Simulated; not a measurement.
# TlSn (P4/mmm): equation of state

Aim: energy against volume of TlSn in PBE, for its equilibrium volume and stiffness.

All numbers are computed with an electronic-structure code; they aren't measurements. Logs are shortened: lines on timing, memory, paths and dates and some standing lists are left out, and cuts for length are marked.

## Step 1: The crystal as given

The structure is tetragonal, space group P4/mmm (No. 123). Conventional cell: a = 3.615 Å, b = 3.615 Å, c = 4.375 Å, α = 90.00°, β = 90.00°, γ = 90.00°. Tl (site symmetry 4/mmm) has 8 Sn at 3.36 Å and 4 Tl at 3.61 Å as nearest neighbours. Sn (site symmetry 4/mmm) is surrounded by 8 Tl at 3.36 Å and 4 Sn at 3.61 Å.

## Step 2: Equation of state, PBE

Potentials or basis: all-electron LAPW, scalar-relativistic.

This step only gathers the single runs of the series.

Results:

| Quantity | Value |
| --- | --- |
| Equilibrium volume | 29.52 Å³/atom |
| Bulk modulus at fixed shape and positions | 34 GPa |
| Pressure derivative of the bulk modulus | 5.7 |

Energy against volume, from the lowest point:
```csv
volume (Å³/atom),energy (meV/atom)
26.868,31.41
27.439,18.38
28.011,9.16
28.582,3.29
29.154,0.35
29.726,0.00
30.297,1.93
```

Caveat: the cell was scaled at fixed shape and fractional positions, which overstates the stiffness of a crystal with free parameters, most of all of layers and chains. Spin-orbit coupling is left out, which matters for the levels of Tl.

Cost: the PBE equation of state behind this (2 atoms in its input) took 1.9 min on one thread of Arm Neoverse V1. The host was shared, so the time is rough. The program was a development build.
